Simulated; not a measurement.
# C6H15F3GaP: one molecule under many settings

How do the results and run time of C6H15F3GaP respond when the settings are drawn wide?

Method: the settings change from run to run; program: unnamed code, Gaussian basis.

### Step 1. The relaxed structure

An earlier PBE0-D4 in a triple-zeta def2 set relaxation fixed the geometry.

26 atoms, charge 0, spin multiplicity 1.

Atoms are counted from 1 here; the program's logs count them from 0.

Bond lengths: C1–C2 1.523 Å, C1–H12 1.092 Å, C1–H13 1.091 Å, C1–H14 1.092 Å, C2–P3 1.819 Å, C2–H15 1.093 Å, C2–H16 1.095 Å, P3–C4 1.819 Å, P3–C6 1.819 Å, P3–Ga8 2.401 Å, C4–C5 1.523 Å, C4–H17 1.093 Å, C4–H18 1.095 Å, C5–H19 1.092 Å, C5–H20 1.092 Å, C5–H21 1.091 Å, C6–C7 1.523 Å, C6–H22 1.095 Å and more. Angles: C2–C1–H12 111.9°, C2–C1–H13 109.9°, C2–C1–H14 110.7°, H12–C1–H13 107.4°, H12–C1–H14 108.6°, H13–C1–H14 108.1°, C1–C2–P3 113.1°, C1–C2–H15 110.0°, C1–C2–H16 111.8°, P3–C2–H15 106.3°, P3–C2–H16 108.0°, H15–C2–H16 107.3°, C2–P3–C4 106.8°, C2–P3–C6 106.8°, C2–P3–Ga8 112.0°, C4–P3–C6 106.8°, C4–P3–Ga8 112.0°, C6–P3–Ga8 112.0° and more.

### Step 2. r2SCAN/aug-cc-pVDZ

This run has charge +1, multiplicity 2, restricted open-shell orbitals, a grid of angular degree 23, finite nuclei.

Input file in.yaml:

```yaml
crystal:
  periodic: [false, false, false]
  atoms:
    - {symbol: C, position_ang: [1.350165, 2.348075, 0.701525]}
    - {symbol: C, position_ang: [0.593366, 1.169085, 1.298060]}
    - {symbol: P, position_ang: [-0.047123, 0.021063, 0.040250]}
    - {symbol: C, position_ang: [-1.363325, 0.902696, -0.854459]}
    - {symbol: C, position_ang: [-1.963255, 0.087131, -1.991792]}
    - {symbol: C, position_ang: [-0.844920, -1.347738, 0.934657]}
    - {symbol: C, position_ang: [0.143764, -2.224549, 1.691150]}
    - {symbol: Ga, position_ang: [1.681212, -0.753980, -1.435087]}
    - {symbol: F, position_ang: [1.240348, -0.092211, -3.018533]}
    - {symbol: F, position_ang: [1.584265, -2.520697, -1.340540]}
    - {symbol: F, position_ang: [3.174086, -0.077548, -0.761813]}
    - {symbol: H, position_ang: [0.713178, 2.958605, 0.058558]}
    - {symbol: H, position_ang: [1.723111, 2.992632, 1.499458]}
    - {symbol: H, position_ang: [2.205434, 2.002607, 0.117951]}
    - {symbol: H, position_ang: [1.258559, 0.582786, 1.937651]}
    - {symbol: H, position_ang: [-0.249164, 1.496473, 1.916704]}
    - {symbol: H, position_ang: [-0.907648, 1.815101, -1.248396]}
    - {symbol: H, position_ang: [-2.122670, 1.205689, -0.125518]}
    - {symbol: H, position_ang: [-1.197851, -0.175467, -2.724311]}
    - {symbol: H, position_ang: [-2.431527, -0.831261, -1.632401]}
    - {symbol: H, position_ang: [-2.733324, 0.669365, -2.500941]}
    - {symbol: H, position_ang: [-1.602631, -0.920186, 1.600114]}
    - {symbol: H, position_ang: [-1.370346, -1.940753, 0.181284]}
    - {symbol: H, position_ang: [-0.386995, -3.034926, 2.193965]}
    - {symbol: H, position_ang: [0.868813, -2.668438, 1.006566]}
    - {symbol: H, position_ang: [0.684466, -1.663545, 2.455879]}
basis:
  gaussian: {orbitals: aug-cc-pVDZ, final_grid: {core_spheres: 8, valence_spheres: 7, degree: 23}, nuclear_model: gaussian}
total_charge: 1
magnetization: {spin_polarized: false, initial_magnetization: 1}
hamiltonian: {xc: {name: r2SCAN}}
```

The run is started by

```console
$ dft run in.yaml --threads 11 --pin off --events-out ev --progress --plain --max-ram 174080MiB --backend cuda --devices 0, --max-vram 75GiB
```

The program printed:

```text
Functional definition: r2SCAN
  name "r2SCAN"
  cite "Furness, Kaplan, Ning, Perdew & Sun, J. Phys. Chem. Lett. 11, 8208 (2020) doi:10.1021/acs.jpclett.0c02405"
  cite "Furness, Kaplan, Ning, Perdew & Sun, J. Phys. Chem. Lett. 11, 9248 (2020) doi:10.1021/acs.jpclett.0c03077"
  parent r2scan
  parameter k0 = 0.174
  parameter k1 = 0.065
  parameter a1 = 4.9479
  exchange = r2scan_x(k0 = k0, k1 = k1, a1 = a1)
  correlation = r2scan_c
3684 factors; their error is unknown
mean field evaluation 1: about -76232.8985 eV, gradient 1.3e2 eV
mean field evaluation 2: about -76151.2274 eV, gradient 2.4e2 eV
mean field evaluation 4: about -76271.0432 eV, gradient 2.1e1 eV
mean field evaluation 8: about -76272.1963 eV, gradient 1.0e0 eV
mean field evaluation 16: about -76272.1100 eV, gradient 2.3e-2 eV
mean field evaluation 32: about -75990.9575 eV, gradient 3.3e2 eV
mean field evaluation 64: about -76271.0241 eV, gradient 6.2e0 eV
mean field evaluation 96: about -76217.5850 eV, gradient 1.3e2 eV
mean field evaluation 128: about -76270.6389 eV, gradient 1.9e0 eV
mean field -76272.11003054 eV, -2802.9483445292 hartree, gradient 3.9e-5 eV, S^2 0.750000; 10 other end points of the search recorded, 0 dependent functions left out
reference -76272.11007572 eV, -2802.9483461897 hartree; 62, 61 occupied and 343, 344 virtual orbitals, 3684 factors
Total energy: -76272.11007572 eV, -2802.9483461897 hartree
```

It took 12 s on 1 × H100 with 11 threads of AMD EPYC 7R13, shared host; peak host memory 1.6 GiB.

### Step 3. B97/def2-TZVP

This run has unrestricted orbitals.

in.yaml: that of step 2 with these lines changed.

```diff
@@ -30,5 +30,4 @@
 basis:
-  gaussian: {orbitals: aug-cc-pVDZ, final_grid: {core_spheres: 8, valence_spheres: 7, degree: 23}, nuclear_model: gaussian}
-total_charge: 1
-magnetization: {spin_polarized: false, initial_magnetization: 1}
-hamiltonian: {xc: {name: r2SCAN}}
+  gaussian: {orbitals: def2-TZVP}
+magnetization: {spin_polarized: true, initial_magnetization: 0}
+hamiltonian: {xc: {name: B97}}
```

The command is unchanged.

The program printed:

```text
Functional definition: B97
  name "B97"
  cite "Becke, J. Chem. Phys. 107, 8554 (1997) doi:10.1063/1.475007"
  parameter cx = 0.1943
  parameter cx0 = 0.8094
  parameter cx1 = 0.5073
  parameter cx2 = 0.7481
  parameter css0 = 0.1737
  parameter css1 = 2.3487
  parameter css2 = -2.4868
  parameter cos0 = 0.9454
  parameter cos1 = 0.7471
  parameter cos2 = -4.5961
  exchange = spin_sum(e_x_unif_s*poly(b97_u_x, cx0, cx1, cx2)) + cx*exact_x
  correlation = spin_sum(e_c_pw_same_spin*poly(b97_u_same, css0, css1, css2))
      + integral(e_c_pw_opposite_spin*poly(b97_u_opposite, cos0, cos1, cos2))
2893 factors; their error is unknown
mean field evaluation 1: about -76262.7628 eV, gradient 8.0e1 eV
mean field evaluation 2: about -76237.9523 eV, gradient 1.2e2 eV
mean field evaluation 4: about -76287.0663 eV, gradient 4.5e0 eV
mean field evaluation 8: about -76287.1415 eV, gradient 4.9e-2 eV
mean field evaluation 16: about -76287.2676 eV, gradient 3.5e-4 eV
mean field -76287.26756125 eV, -2803.5053735087 hartree, gradient 1.5e-5 eV, S^2 0.000000; 0 other end points of the search recorded, 0 dependent functions left out
reference -76287.26760048 eV, -2803.5053749506 hartree; 62, 62 occupied and 392, 392 virtual orbitals, 2893 factors
Total energy: -76287.26760048 eV, -2803.5053749506 hartree
```

It took 4.8 s on 1 × H100 with 11 threads of AMD EPYC 7R13, shared host; peak host memory 1.6 GiB.

⟨S²⟩ 0.000.

### Step 4. B97M-V/aug-cc-pVTZ

in.yaml: that of step 3 with these lines changed.

```diff
@@ -30,4 +30,4 @@
 basis:
-  gaussian: {orbitals: def2-TZVP}
-magnetization: {spin_polarized: true, initial_magnetization: 0}
-hamiltonian: {xc: {name: B97}}
+  gaussian: {orbitals: aug-cc-pVTZ}
+hamiltonian: {xc: {name: B97M-V}}
+output: {forces: true}
```

Launched as before.

The program printed:

```text
Functional definition: B97M-V
  name "B97M-V"
  cite "Mardirossian & Head-Gordon, J. Chem. Phys. 142, 074111 (2015) doi:10.1063/1.4907719"
  cite "Becke, J. Chem. Phys. 107, 8554 (1997) doi:10.1063/1.475007"
  cite "Vydrov & Van Voorhis, J. Chem. Phys. 133, 244103 (2010) doi:10.1063/1.3521275"
  # Of w^i u^j: cxij and so on, Table III.
  parameter cx00 = 1.000
  parameter cx01 = 1.308
  parameter cx02 = 1.901
  parameter cx10 = 0.416
  parameter cx11 = 3.070
  parameter css00 = 1.000
  parameter css02 = -1.855
  parameter css10 = -5.668
  parameter css32 = -20.497
  parameter css42 = -20.364
  parameter cos00 = 1.000
  parameter cos01 = 1.573
  parameter cos03 = -6.298
  parameter cos10 = 2.535
  parameter cos32 = -6.427
  parameter b = 6.0
  parameter c = 0.01
  gx(w, u) = cx00 + cx01*u + cx02*u^2 + (cx10 + cx11*u)*w
  gss(w, u) = css00 + css02*u^2 + css10*w + (css32*w^3 + css42*w^4)*u^2
  gos(w, u) = cos00 + cos01*u + cos03*u^3 + cos10*w + cos32*w^3*u^2
  exchange = spin_sum(e_x_unif_s*gx(b97_w, b97_u_x))
  correlation = spin_sum(e_c_pw_mod_same_spin*gss(b97_w, b97_u_same))
      + integral(e_c_pw_mod_opposite_spin*gos(b97_w_opposite, b97_u_opposite)) + vv10(b, c)
3528 factors; their error is unknown
mean field evaluation 1: about -76252.3078 eV, gradient 1.2e2 eV
mean field evaluation 2: about -76208.3436 eV, gradient 1.9e2 eV
mean field evaluation 4: about -76281.7414 eV, gradient 1.0e1 eV
mean field evaluation 8: about -76281.9412 eV, gradient 7.0e-1 eV
mean field evaluation 16: about -76281.8374 eV, gradient 1.1e-2 eV
mean field -76281.83735667 eV, -2803.3058171711 hartree, gradient 7.3e-5 eV, S^2 0.000000; 0 other end points of the search recorded, 0 dependent functions left out
the calculation of the forces begins
reference -76281.83749326 eV, -2803.3058221907 hartree; 62, 62 occupied and 806, 806 virtual orbitals, 3528 factors
Total energy: -76281.83749326 eV, -2803.3058221907 hartree
Atom 0 at     1.350165     2.348075     0.701525 Å, force     0.091409     0.104951    -0.032138 eV/Å
Atom 1 at     0.593366     1.169085     1.298060 Å, force     0.046488     0.033959     0.211889 eV/Å
Atom 2 at    -0.047123     0.021063     0.040250 Å, force     0.081719    -0.036128    -0.068527 eV/Å
Atom 3 at    -1.363325     0.902696    -0.854459 Å, force    -0.098205     0.192135    -0.041344 eV/Å
Atom 4 at    -1.963255     0.087131    -1.991792 Å, force    -0.054908    -0.048885    -0.123090 eV/Å
Atom 5 at    -0.844920    -1.347738     0.934657 Å, force    -0.180566    -0.122272     0.027670 eV/Å
Atom 6 at     0.143764    -2.224549     1.691150 Å, force     0.074771    -0.106090     0.059608 eV/Å
Atom 7 at     1.681212    -0.753980    -1.435087 Å, force     0.049058    -0.022350    -0.042970 eV/Å
Atom 8 at     1.240348    -0.092211    -3.018533 Å, force     0.024869    -0.033684     0.093631 eV/Å
Atom 9 at     1.584265    -2.520697    -1.340540 Å, force     0.000650     0.102159    -0.005499 eV/Å
Atom 10 at     3.174086    -0.077548    -0.761813 Å, force    -0.087477    -0.040205    -0.034233 eV/Å
Atom 11 at     0.713178     2.958605     0.058558 Å, force     0.120535    -0.118491     0.120174 eV/Å
Atom 12 at     1.723111     2.992632     1.499458 Å, force    -0.073341    -0.121895    -0.172564 eV/Å
Atom 13 at     2.205434     2.002607     0.117951 Å, force    -0.181688     0.072096     0.112596 eV/Å
Atom 14 at     1.258559     0.582786     1.937651 Å, force    -0.134921     0.111472    -0.102056 eV/Å
Atom 15 at    -0.249164     1.496473     1.916704 Å, force     0.135604    -0.059696    -0.093805 eV/Å
Atom 16 at    -0.907648     1.815101    -1.248396 Å, force    -0.097162    -0.157119     0.083853 eV/Å
Atom 17 at    -2.122670     1.205689    -0.125518 Å, force     0.126303    -0.041162    -0.114534 eV/Å
Atom 18 at    -1.197851    -0.175467    -2.724311 Å, force    -0.157045     0.045764     0.155240 eV/Å
Atom 19 at    -2.431527    -0.831261    -1.632401 Å, force     0.091621     0.173198    -0.066963 eV/Å
Atom 20 at    -2.733324     0.669365    -2.500941 Å, force     0.153057    -0.130499     0.097797 eV/Å
Atom 21 at    -1.602631    -0.920186     1.600114 Å, force     0.115200    -0.068353    -0.113275 eV/Å
Atom 22 at    -1.370346    -1.940753     0.181284 Å, force     0.078876     0.113963     0.148047 eV/Å
Atom 23 at    -0.386995    -3.034926     2.193965 Å, force     0.120100     0.162803    -0.095336 eV/Å
Atom 24 at     0.868813    -2.668438     1.006566 Å, force    -0.143462     0.098787     0.143204 eV/Å
Atom 25 at     0.684466    -1.663545     2.455879 Å, force    -0.101484    -0.104457    -0.147378 eV/Å
Dipole moment:    -1.279916     0.574048     1.092730 e Å
```

Wall time 7 s (1 × H100 with 11 threads of AMD EPYC 7R13, shared host); peak host memory 1.6 GiB.

Largest force 0.226 eV/Å, dipole 8.54 D.

### Step 5. B3LYP/cc-pVTZ-DK

in.yaml: that of step 4 with these lines changed.

```diff
@@ -30,4 +30,4 @@
 basis:
-  gaussian: {orbitals: aug-cc-pVTZ}
-hamiltonian: {xc: {name: B97M-V}}
+  gaussian: {orbitals: cc-pVTZ-DK}
+hamiltonian: {xc: {name: B3LYP}}
 output: {forces: true}
```

Launched as before.

The program printed:

```text
Functional definition: B3LYP
  name "B3LYP"
  cite "Stephens, Devlin, Chabalowski & Frisch, J. Phys. Chem. 98, 11623 (1994) doi:10.1021/j100096a001"
  cite "Becke, Phys. Rev. A 38, 3098 (1988) doi:10.1103/PhysRevA.38.3098"
  cite "Lee, Yang & Parr, Phys. Rev. B 37, 785 (1988) doi:10.1103/PhysRevB.37.785"
  cite "Vosko, Wilk & Nusair, Can. J. Phys. 58, 1200 (1980) doi:10.1139/p80-159"
  parameter a0 = 0.2
  parameter ax = 0.72
  parameter ac = 0.81
  exchange = (1 - a0 - ax)*slater_x + ax*b88_x + a0*exact_x
  correlation = (1 - ac)*vwn_rpa_c + ac*lyp_c
3007 factors; their error is unknown
mean field evaluation 1: about -76821.7545 eV, gradient 1.2e2 eV
mean field evaluation 2: about -76794.0621 eV, gradient 1.7e2 eV
mean field evaluation 4: about -76846.9564 eV, gradient 6.9e0 eV
mean field evaluation 8: about -76847.0435 eV, gradient 6.3e-2 eV
mean field evaluation 16: about -76847.2412 eV, gradient 6.1e-4 eV
mean field -76847.24119415 eV, -2824.0840249539 hartree, gradient 2.6e-5 eV, S^2 0.000000; 0 other end points of the search recorded, 0 dependent functions left out
the calculation of the forces begins
reference -76847.24158539 eV, -2824.0840393320 hartree; 62, 62 occupied and 495, 495 virtual orbitals, 3007 factors
Total energy: -76847.24158539 eV, -2824.0840393320 hartree
Relativity: scalar
Atom 0 at     1.350165     2.348075     0.701525 Å, force     0.163720     0.233387    -0.060055 eV/Å
Atom 1 at     0.593366     1.169085     1.298060 Å, force     0.022994     0.027130     0.364145 eV/Å
Atom 2 at    -0.047123     0.021063     0.040250 Å, force     0.197716    -0.087305    -0.168237 eV/Å
Atom 3 at    -1.363325     0.902696    -0.854459 Å, force    -0.158669     0.330070    -0.007524 eV/Å
Atom 4 at    -1.963255     0.087131    -1.991792 Å, force    -0.136859    -0.105846    -0.234528 eV/Å
Atom 5 at    -0.844920    -1.347738     0.934657 Å, force    -0.331984    -0.148705     0.041162 eV/Å
Atom 6 at     0.143764    -2.224549     1.691150 Å, force     0.145154    -0.205061     0.148799 eV/Å
Atom 7 at     1.681212    -0.753980    -1.435087 Å, force    -0.006948     0.002654     0.005855 eV/Å
Atom 8 at     1.240348    -0.092211    -3.018533 Å, force    -0.027553     0.064700    -0.183672 eV/Å
Atom 9 at     1.584265    -2.520697    -1.340540 Å, force     0.005979    -0.196410    -0.006691 eV/Å
Atom 10 at     3.174086    -0.077548    -0.761813 Å, force     0.177587     0.062482     0.057705 eV/Å
Atom 11 at     0.713178     2.958605     0.058558 Å, force     0.048245    -0.014712     0.040415 eV/Å
Atom 12 at     1.723111     2.992632     1.499458 Å, force    -0.012417    -0.017089    -0.045780 eV/Å
Atom 13 at     2.205434     2.002607     0.117951 Å, force    -0.055176     0.043775     0.044439 eV/Å
Atom 14 at     1.258559     0.582786     1.937651 Å, force    -0.051241     0.072466    -0.025843 eV/Å
Atom 15 at    -0.249164     1.496473     1.916704 Å, force     0.067329    -0.003686    -0.021822 eV/Å
Atom 16 at    -0.907648     1.815101    -1.248396 Å, force    -0.068600    -0.057922     0.022991 eV/Å
Atom 17 at    -2.122670     1.205689    -0.125518 Å, force     0.030549    -0.006321    -0.063631 eV/Å
Atom 18 at    -1.197851    -0.175467    -2.724311 Å, force    -0.070925     0.016238     0.040590 eV/Å
Atom 19 at    -2.431527    -0.831261    -1.632401 Å, force     0.011018     0.050523    -0.037168 eV/Å
Atom 20 at    -2.733324     0.669365    -2.500941 Å, force     0.029099    -0.038544     0.014331 eV/Å
Atom 21 at    -1.602631    -0.920186     1.600114 Å, force     0.038464    -0.051032    -0.030719 eV/Å
Atom 22 at    -1.370346    -1.940753     0.181284 Å, force     0.022751     0.028469     0.084606 eV/Å
Atom 23 at    -0.386995    -3.034926     2.193965 Å, force     0.036648     0.031721    -0.013998 eV/Å
Atom 24 at     0.868813    -2.668438     1.006566 Å, force    -0.049555     0.019117     0.064061 eV/Å
Atom 25 at     0.684466    -1.663545     2.455879 Å, force    -0.027325    -0.050098    -0.029431 eV/Å
Dipole moment:    -1.272283     0.570617     1.086224 e Å
```

Run time: 3.7 s. Hardware: 1 × H100 with 11 threads of AMD EPYC 7R13, shared host; peak host memory 1.6 GiB.

Largest force 0.366 eV/Å, dipole 8.49 D.

### Step 6. HSE06/ANO-RCC-VTZP

Set apart from the defaults: D4 dispersion.

in.yaml: that of step 5 with these lines changed.

```diff
@@ -30,4 +30,3 @@
 basis:
-  gaussian: {orbitals: cc-pVTZ-DK}
-hamiltonian: {xc: {name: B3LYP}}
-output: {forces: true}
+  gaussian: {orbitals: ANO-RCC-VTZP}
+hamiltonian: {xc: {name: HSE06}, dispersion: d4}
```

Launched as before.

The program printed:

```text
Functional definition: HSE06
  name "HSE06"
  cite "Heyd, Scuseria & Ernzerhof, J. Chem. Phys. 118, 8207 (2003) doi:10.1063/1.1564060"
  cite "Krukau, Vydrov, Izmaylov & Scuseria, J. Chem. Phys. 125, 224106 (2006) doi:10.1063/1.2404663"
  cite "Heyd & Scuseria, J. Chem. Phys. 120, 7274 (2004) doi:10.1063/1.1668634"
  cite "Ernzerhof & Perdew, J. Chem. Phys. 109, 3313 (1998) doi:10.1063/1.476928"
  cite "Perdew, Burke & Ernzerhof, Phys. Rev. Lett. 77, 3865 (1996) doi:10.1103/PhysRevLett.77.3865"
  parent pbe
  parameter a = 0.25
  parameter omega = 0.11/bohr
  # The whole range is PBE's own exchange, as in plane waves. The composition of these papers is wPBEh.
  exchange = pbe_x - a*pbe_x_sr(omega) + a*exact_x_sr(omega)
  correlation = pbe_c
3756 factors; their error is unknown
231 factors; integrals over basis functions are off by at most 5.0e-7 eV
mean field evaluation 1: about -76795.3280 eV, gradient 1.1e2 eV
mean field evaluation 2: about -76771.3202 eV, gradient 1.6e2 eV
mean field evaluation 4: about -76818.8663 eV, gradient 6.5e0 eV
mean field evaluation 8: about -76818.9329 eV, gradient 6.8e-2 eV
mean field evaluation 16: about -76819.2636 eV, gradient 1.1e-4 eV
mean field -76819.26359974 eV, -2823.0558673235 hartree, gradient 2.0e-5 eV, S^2 0.000000; 0 other end points of the search recorded, 0 dependent functions left out
reference -76819.26369933 eV, -2823.0558709832 hartree; 62, 62 occupied and 495, 495 virtual orbitals, 3756 factors
Total energy: -76819.92368597 eV, -2823.0801250450 hartree
Relativity: scalar
```

Run time: 7 s. Hardware: 1 × H100 with 11 threads of AMD EPYC 7R13, shared host; peak host memory 1.7 GiB.

### Step 7. SVWN5/STO-3G

in.yaml: that of step 6 with these lines changed.

```diff
@@ -30,3 +30,3 @@
 basis:
-  gaussian: {orbitals: ANO-RCC-VTZP}
-hamiltonian: {xc: {name: HSE06}, dispersion: d4}
+  gaussian: {orbitals: STO-3G}
+hamiltonian: {xc: {name: SVWN5}}
```

The run is started by

```console
$ dft run in.yaml --threads 11 --pin off --events-out ev --progress --plain --max-ram 174080MiB --backend cpu
```

The program printed:

```text
Functional definition: SVWN5
  name "SVWN5"
  cite "Dirac, Proc. Camb. Phil. Soc. 26, 376 (1930) doi:10.1017/S0305004100016108"
  cite "Slater, Phys. Rev. 81, 385 (1951) doi:10.1103/PhysRev.81.385"
  cite "Vosko, Wilk & Nusair, Can. J. Phys. 58, 1200 (1980) doi:10.1139/p80-159"
  exchange = slater_x
  correlation = vwn5_c
1156 factors; integrals over basis functions are off by at most 5.9e-5 eV
mean field evaluation 1: about -73942.7518 eV, gradient 3.2e2 eV
mean field evaluation 2: about -74661.8193 eV, gradient 1.9e2 eV
mean field evaluation 4: about -75040.6644 eV, gradient 9.4e1 eV
mean field evaluation 8: about -75132.5040 eV, gradient 1.3e1 eV
mean field evaluation 16: about -75133.1987 eV, gradient 5.1e-1 eV
mean field evaluation 32: about -75119.5544 eV, gradient 3.7e1 eV
mean field -75133.19976319 eV, -2761.0941641852 hartree, gradient 3.0e-5 eV, S^2 0.000000; 4 other end points of the search recorded, 0 dependent functions left out
reference -75133.19979853 eV, -2761.0941654842 hartree; 62, 62 occupied and 25, 25 virtual orbitals, 1156 factors
Total energy: -75133.19979853 eV, -2761.0941654842 hartree
```

Wall time 0.9 s (11 threads of AMD EPYC 7R13, shared host); peak memory 1.6 GiB.

[end of part 1 of 2]
